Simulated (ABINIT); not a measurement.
# TePb2S (R-3m) in ABINIT: band structure with r2SCAN

Aim: the band structure of TePb2S with r2SCAN.

All numbers are computed with ABINIT 10.8.3 (patched build); they aren't measurements. Logs are shortened: lines on timing, memory, paths and dates and some standing lists are left out, and cuts for length are marked. The log counts tension as positive stress, the text compression.

## Step 1: The structure

It takes space group R-3m (No. 166, trigonal). The conventional cell has a = 4.444 Å, b = 4.444 Å, c = 21.780 Å, α = 90.00°, β = 90.00°, γ = 120.00°. Pb (site symmetry 3m) is surrounded by 3 S at 3.04 Å and 3 Te at 3.25 Å. Te (site symmetry -3m) has 6 Pb at 3.25 Å as nearest neighbours. S (site symmetry -3m) is surrounded by 6 Pb at 3.04 Å.

The cell comes from a database or a generator and needn't be the stable form of this composition.

## Step 2: Band structure, r2SCAN

run.abi reads:

```
ndtset 2

pp_dirpath "./"
pseudos "Pb.GGA_PBE-JTH.xml, Te.GGA_PBE-JTH.xml, S.GGA_PBE-JTH.xml"

acell 3*1.0 Angstrom
rprim
     2.2219760738     1.2828584843     7.2598916063
    -2.2219760738     1.2828584843     7.2598916063
     0.0000000000    -2.5657169687     7.2598916063
ntypat 3
znucl 82 52 16
natom 4
typat 1 1 2 3
xred
     0.2582880000     0.2582880000     0.2582880000
     0.7417120000     0.7417120000     0.7417120000
     0.5000000000     0.5000000000     0.5000000000
     0.0000000000     0.0000000000     0.0000000000

ecut 26.0
pawecutdg 48.0

ixc -497498
usekden 1
pawxcdev 0

occopt 3
tsmear 0.05 eV

nstep 100

iomode 3
prtwf 0
prteig 0
prtebands 0
enunit 1
prtden1 1
prtkden1 1

kptopt1 1
ngkpt1 5 5 5
nshiftk1 1
shiftk1 0.0 0.0 0.0
nband1 24
tolvrs1 1.0e-7

iscf2 -2
getden2 1
getkden2 1
nband2 30
nbdbuf2 4
tolwfr2 1.0e-11
kptopt2 -2
ndivsm2 8
prteig2 1
kptbounds2
     0.0000000000     0.0000000000     0.0000000000
     0.5000000000     0.0000000000     0.0000000000
     0.5000000000     0.1874830832    -0.1874830832
```

Potentials or basis: JTH PAW PBE v2.0.

Command:

```sh
> abinit run.abi > log 2>&1
```

run.abo:

```text
.Version 10.8.3 of ABINIT
 DATASET    1 : space group R-3 m (#166); Bravais hR (rhombohedral)
================================================================================
 Values of the parameters that define the memory need for DATASET  1.
     intxc =       0    ionmov =       0      iscf =      17    lmnmax =      18
     lnmax =       6     mgfft =      72  mpssoang =       3    mqgrid =    3001
     natom =       4  nloc_mem =       2    nspden =       1   nspinor =       1
    nsppol =       1      nsym =      12    n1xccc =       1    ntypat =       3
    occopt =       3   xclevel =       2
       mpw =        5338          nfft =      373248          nkpt =          19
 PAW method is used; the additional fine FFT grid is defined by:
   mgfftf=        96    nfftf =    884736
================================================================================
================================================================================

 DATASET    2 : space group R-3 m (#166); Bravais hR (rhombohedral)
================================================================================
 Values of the parameters that define the memory need for DATASET  2.
     intxc =       0    ionmov =       0      iscf =      -2    lmnmax =      18
     lnmax =       6     mgfft =      72  mpssoang =       3    mqgrid =    3001
     natom =       4  nloc_mem =       2    nspden =       1   nspinor =       1
    nsppol =       1      nsym =      12    n1xccc =       1    ntypat =       3
    occopt =       3   xclevel =       2
       mpw =        5341          nfft =      373248          nkpt =          22
 PAW method is used; the additional fine FFT grid is defined by:
   mgfftf=        96    nfftf =    884736
================================================================================
================================================================================

--------------------------------------------------------------------------------
------------- Echo of variables that govern the present computation ------------
--------------------------------------------------------------------------------
 -outvars: echo values of preprocessed input variables --------
            acell      1.8897261259E+00  1.8897261259E+00  1.8897261259E+00 Bohr
              amu      2.07200000E+02  1.27600000E+02  3.20660000E+01
             ecut      2.60000000E+01 Hartree
           enunit           1
           getden1          0
           getden2          1
          getkden1          0
          getkden2          1
             iscf1         17
             iscf2         -2
              ixc     -497498
           jdtset        1    2
           kptopt1          1
           kptopt2         -2
         kptrlatt        5    0    0      0    5    0      0    0    5
          kptrlen1     4.19892624E+01
          kptrlen2     3.00000000E+01
            natom           4
            nband1         24
            nband2         30
           nbdbuf1          0
           nbdbuf2          4
           ndtset           2
           ndivsm1          0
           ndivsm2          8
            ngfft          72      72      72
          ngfftdg          96      96      96
             nkpt1         19
             nkpt2         22
            nstep         100
             nsym          12
           ntypat           3
           occopt           3
        pawecutdg      4.80000000E+01 Hartree
         pawxcdev           0
        prtebands           0
           prteig1          0
           prteig2          1
          prtkden           1
            prtwf           0
            rprim      2.2219760738E+00  1.2828584843E+00  7.2598916063E+00
                      -2.2219760738E+00  1.2828584843E+00  7.2598916063E+00
                       0.0000000000E+00 -2.5657169687E+00  7.2598916063E+00
           shiftk1     0.00000000E+00  0.00000000E+00  0.00000000E+00
           shiftk2     5.00000000E-01  5.00000000E-01  5.00000000E-01
          spgroup         166
           tolvrs1     1.00000000E-07
           tolvrs2     0.00000000E+00
           tolwfr1     0.00000000E+00
           tolwfr2     1.00000000E-11
           tsmear      1.83746611E-03 Hartree
            typat      1  1  2  3
          usekden           1
           useylm           1
           xangst     -3.9600472744E-17 -2.5828856096E-11  5.6254286496E+00
                       4.5443977958E-17 -7.4171405283E-11  1.6154246169E+01
                       1.1687010429E-17 -5.0000226827E-11  1.0889837409E+01
                       0.0000000000E+00  0.0000000000E+00  0.0000000000E+00
            xcart     -7.4834047942E-17 -4.8809464167E-11  1.0630519489E+01
                       8.5876672412E-17 -1.4016364236E-10  3.0527101030E+01
                       2.2085248941E-17 -9.4486734936E-11  2.0578810260E+01
                       0.0000000000E+00  0.0000000000E+00  0.0000000000E+00
[... 285 lines left out ...]
 -5.7769E-01 -5.7769E-01 -5.7731E-01 -5.7731E-01 -5.7715E-01 -5.7714E-01
 -5.7688E-01 -5.7688E-01 -5.7610E-01 -5.7610E-01 -4.2522E-01 -3.5780E-01
 -2.5865E-01 -1.6057E-01 -1.4480E-02 -1.4480E-02 -4.8739E-04  3.3442E-02
  3.3442E-02  6.0397E-02  9.8562E-02  1.2977E-01  1.2977E-01  2.4075E-01
  2.4075E-01  2.4378E-01  3.0605E-01  3.1191E-01  3.1191E-01  3.7464E-01
 Non-SCF case, kpt    2 (  0.03846  0.00000  0.00000), residuals and eigenvalues=
[... 195 lines left out ...]
 -5.7677E-01 -5.7634E-01 -5.7605E-01 -5.7605E-01 -3.8898E-01 -3.2392E-01
 -2.4268E-01 -2.4267E-01 -8.0854E-02 -7.7110E-02 -4.5742E-02 -3.2473E-02
  2.2206E-02  2.2394E-02  1.3877E-01  1.5573E-01  1.8689E-01  2.3181E-01
  2.4614E-01  2.6337E-01  3.2457E-01  3.4120E-01  3.7464E-01  3.8602E-01
 Non-SCF case, kpt   22 (  0.50000  0.18748 -0.18748), residuals and eigenvalues=
  6.75E-12  7.67E-12  6.77E-12  4.91E-12  7.46E-12  6.98E-12  5.93E-12  3.55E-12
  5.69E-12  5.96E-12  2.52E-12  1.25E-12  4.38E-12  4.94E-12  3.20E-12  3.30E-12
  3.78E-12  7.90E-12  2.16E-12  4.06E-12  3.49E-12  4.41E-12  2.62E-12  5.44E-12
  3.22E-12  5.68E-12  9.26E-12  1.37E-11  2.26E-08  2.79E-07
 -5.7942E-01 -5.7838E-01 -5.7732E-01 -5.7704E-01 -5.7702E-01 -5.7678E-01
 -5.7664E-01 -5.7626E-01 -5.7606E-01 -5.7605E-01 -3.8918E-01 -3.2417E-01
 -2.4387E-01 -2.4204E-01 -7.7475E-02 -7.6694E-02 -4.0840E-02 -2.6882E-02
  1.1467E-02  1.2209E-02  1.5203E-01  1.6346E-01  1.8526E-01  2.2341E-01
  2.4425E-01  2.6188E-01  3.1226E-01  3.2913E-01  3.9523E-01  3.9820E-01

Result for kinetic energy density :

--------------------------------------------------------------------------------
 Total kinetic energy density [Ha/Bohr^3]
)     Maximum=    4.9049E-01  at reduced coord.    0.0000    0.0000    0.0000
)     Minimum=    1.0564E-03  at reduced coord.    0.1250    0.1250    0.1146
   Integrated=    1.6694E+01
--------------------------------------------------------------------------------

--- !ResultsGS
iteration_state: {dtset: 2, }
comment   : Summary of ground state results
lattice_vectors:
- [  4.1989262,   2.4242512,  13.7192068, ]
- [ -4.1989262,   2.4242512,  13.7192068, ]
- [  0.0000000,  -4.8485024,  13.7192068, ]
lattice_lengths: [  14.55076,   14.55076,   14.55076, ]
lattice_angles: [ 33.545,  33.545,  33.545, ] # degrees, (23, 13, 12)
lattice_volume:   8.3790758E+02
convergence: {deltae:  0.000E+00, res2:  0.000E+00, residm:  9.998E-12, diffor:  0.000E+00, }
etotal    :  -1.11453979E+01
entropy   :   0.00000000E+00
fermie    :   7.94536110E-02
cartesian_stress_tensor: null
pressure_GPa: null
xred      :
- [  2.5829E-01,   2.5829E-01,   2.5829E-01, Pb]
- [  7.4171E-01,   7.4171E-01,   7.4171E-01, Pb]
- [  5.0000E-01,   5.0000E-01,   5.0000E-01, Te]
- [  0.0000E+00,   0.0000E+00,   0.0000E+00,  S]
cartesian_forces: null
force_length_stats: {min: null, max: null, mean: null, }
...

 Integrated electronic density in atomic spheres:
 ------------------------------------------------
 Atom  Sphere_radius  Integrated_density
    1        2.40264         11.30059201
    2        2.40264         11.30059201
    3        2.31107          3.14321739
    4        1.90380          3.50773592

================================================================================

 ----iterations are completed or convergence reached----

 Mean square residual over all n,k,spin=   56.112E-13; max=  99.980E-13
 reduced coordinates (array xred) for    4 atoms
       0.258288000000      0.258288000000      0.258288000000
       0.741712000000      0.741712000000      0.741712000000
       0.500000000000      0.500000000000      0.500000000000
       0.000000000000      0.000000000000      0.000000000000

 cartesian coordinates (angstrom) at end:
    1     -0.00000000000000    -0.00000000002583     5.62542864962404
    2      0.00000000000000    -0.00000000007417    16.15424616927596
    3      0.00000000000000    -0.00000000005000    10.88983740945000
    4      0.00000000000000     0.00000000000000     0.00000000000000
 length scales=  1.889726125908  1.889726125908  1.889726125908 bohr
              =  1.000000000000  1.000000000000  1.000000000000 angstroms
 Eigenvalues (   eV  ) for nkpt=  22  k points:
 kpt#   1, nband= 30, wtk=  1.00000, kpt=  0.0000  0.0000  0.0000 (reduced coord)
 -15.71977  -15.71977  -15.70938  -15.70938  -15.70493  -15.70472  -15.69761  -15.69761
 -15.67637  -15.67637  -11.57080   -9.73634   -7.03828   -4.36920   -0.39402   -0.39402
  -0.01326    0.90999    0.90999    1.64350    2.68201    3.53109    3.53109    6.55106
   6.55106    6.63347    8.32807    8.48750    8.48750   10.19440
 kpt#   2, nband= 30, wtk=  1.00000, kpt=  0.0385  0.0000  0.0000 (reduced coord)
 -15.72053  -15.71942  -15.70965  -15.70926  -15.70461  -15.70442  -15.69793  -15.69747
 -15.67682  -15.67642  -11.56099   -9.72847   -7.02687   -4.40701   -0.40607   -0.38623
  -0.01004    0.79751    0.88490    1.52648    2.79227    3.57057    3.71608    6.38484
   6.52144    6.58064    8.33662    8.46405    8.54802   10.32375
 kpt#   3, nband= 30, wtk=  1.00000, kpt=  0.0769  0.0000  0.0000 (reduced coord)
 -15.72261  -15.71832  -15.71014  -15.70883  -15.70388  -15.70337  -15.69874  -15.69686
 -15.67790  -15.67647  -11.53178   -9.70509   -6.99347   -4.51426   -0.44118   -0.41114
  -0.00683    0.57375    0.81485    1.29519    3.02768    3.68260    4.17539    5.94268
   6.44292    6.47068    8.21924    8.56719    8.71902   10.31472
 kpt#   4, nband= 30, wtk=  1.00000, kpt=  0.1154  0.0000  0.0000 (reduced coord)
 -15.72600  -15.71666  -15.71087  -15.70828  -15.70324  -15.70179  -15.69984  -15.69583
[... 79 lines left out ...]
 -15.76578  -15.73533  -15.71223  -15.69973  -15.69879  -15.69512  -15.69400  -15.68554
 -15.67517  -15.67471  -10.59383   -8.83699   -6.59784   -6.56192   -2.21749   -2.03108
  -1.36786   -1.02558    0.83511    0.84832    3.50115    4.05596    5.15319    6.49865
   6.68438    7.10151    9.18484    9.36839    9.98729   10.20035
 kpt#  21, nband= 30, wtk=  1.00000, kpt=  0.5000  0.1640 -0.1640 (reduced coord)
 -15.76652  -15.73709  -15.71104  -15.70004  -15.69847  -15.69535  -15.69477  -15.68306
 -15.67518  -15.67502  -10.58479   -8.81425   -6.60379   -6.60331   -2.20014   -2.09827
  -1.24471   -0.88363    0.60425    0.60937    3.77614    4.23775    5.08563    6.30797
   6.69790    7.16660    8.83199    9.28456   10.19452   10.50403
 kpt#  22, nband= 30, wtk=  1.00000, kpt=  0.5000  0.1875 -0.1875 (reduced coord)
 -15.76692  -15.73864  -15.70964  -15.70208  -15.70146  -15.69498  -15.69126  -15.68095
 -15.67528  -15.67502  -10.59022   -8.82120   -6.63616   -6.58616   -2.10820   -2.08696
  -1.11133   -0.73151    0.31203    0.33223    4.13685    4.44809    5.04120    6.07918
   6.64648    7.12608    8.49694    8.95612   10.75479   10.83547

== END DATASET(S) ==============================================================
================================================================================

 -outvars: echo values of variables after computation  --------
            acell      1.8897261259E+00  1.8897261259E+00  1.8897261259E+00 Bohr
           etotal1    -1.1145397934E+01
            fcart1     3.4418302283E-20  2.1050951461E-20  7.6726279920E-05
                      -3.4418302283E-20 -2.1050951461E-20 -7.6726279920E-05
                      -0.0000000000E+00 -0.0000000000E+00 -0.0000000000E+00
                      -0.0000000000E+00 -0.0000000000E+00 -0.0000000000E+00
            rprim      2.2219760738E+00  1.2828584843E+00  7.2598916063E+00
                      -2.2219760738E+00  1.2828584843E+00  7.2598916063E+00
                       0.0000000000E+00 -2.5657169687E+00  7.2598916063E+00
           strten1     3.0558673958E-05  3.0558674073E-05  3.3882601347E-05
                       4.2122117924E-14  0.0000000000E+00  0.0000000000E+00
           xangst     -3.9600472744E-17 -2.5828856096E-11  5.6254286496E+00
                       4.5443977958E-17 -7.4171405283E-11  1.6154246169E+01
                       1.1687010429E-17 -5.0000226827E-11  1.0889837409E+01
                       0.0000000000E+00  0.0000000000E+00  0.0000000000E+00
             xred      2.5828800000E-01  2.5828800000E-01  2.5828800000E-01
                       7.4171200000E-01  7.4171200000E-01  7.4171200000E-01
                       5.0000000000E-01  5.0000000000E-01  5.0000000000E-01
                       0.0000000000E+00  0.0000000000E+00  0.0000000000E+00
 Calculation completed.
```

It took 41 min on 1 thread of Arm Neoverse V1, shared host; peak memory 0.71 GiB.

What came out:

* Free energy: -303.2817 eV
* Pressure: -0.9 GPa
* Largest force: 0.004 eV/Å
* Band gap on the k mesh: 1.04 eV, direct
* Band gap along the path: 1.04 eV, direct
* Valence electrons inside the program's atomic spheres: Pb 11.30; Te 3.14; S 3.51

Forces on the atoms (eV/Å):
```
Pb   0.000  0.000  0.004
Pb   0.000  0.000 -0.004
Te   0.000  0.000  0.000
S    0.000  0.000  0.000
```

Stress tensor (GPa, compression positive):
```
-0.90  0.00  0.00
 0.00 -0.90  0.00
 0.00  0.00 -1.00
```

Levels at the corners of the path, in eV from the valence-band top:
```
point  band 16  band 17  band 18  band 19  band 20  band 21  band 22  band 23  band 24  band 25
    Γ    -2.04    -1.66    -0.73    -0.73     0.00     1.04     1.89     1.89     4.91     4.91
    L    -3.13    -2.74    -1.98    -1.93    -1.80     3.37     3.41     3.67     3.82     4.10
   B1    -3.73    -2.75    -2.38    -1.33    -1.31     2.49     2.80     3.40     4.44     5.00
```

Caveat: totals of a meta-GGA on PAW files have another zero than those of a GGA; the PAW data sets were made with another functional, which shifts forces and pressure a little; spin-orbit coupling is left out, which as a rule narrows the gap of such compounds by several tenths of an eV.
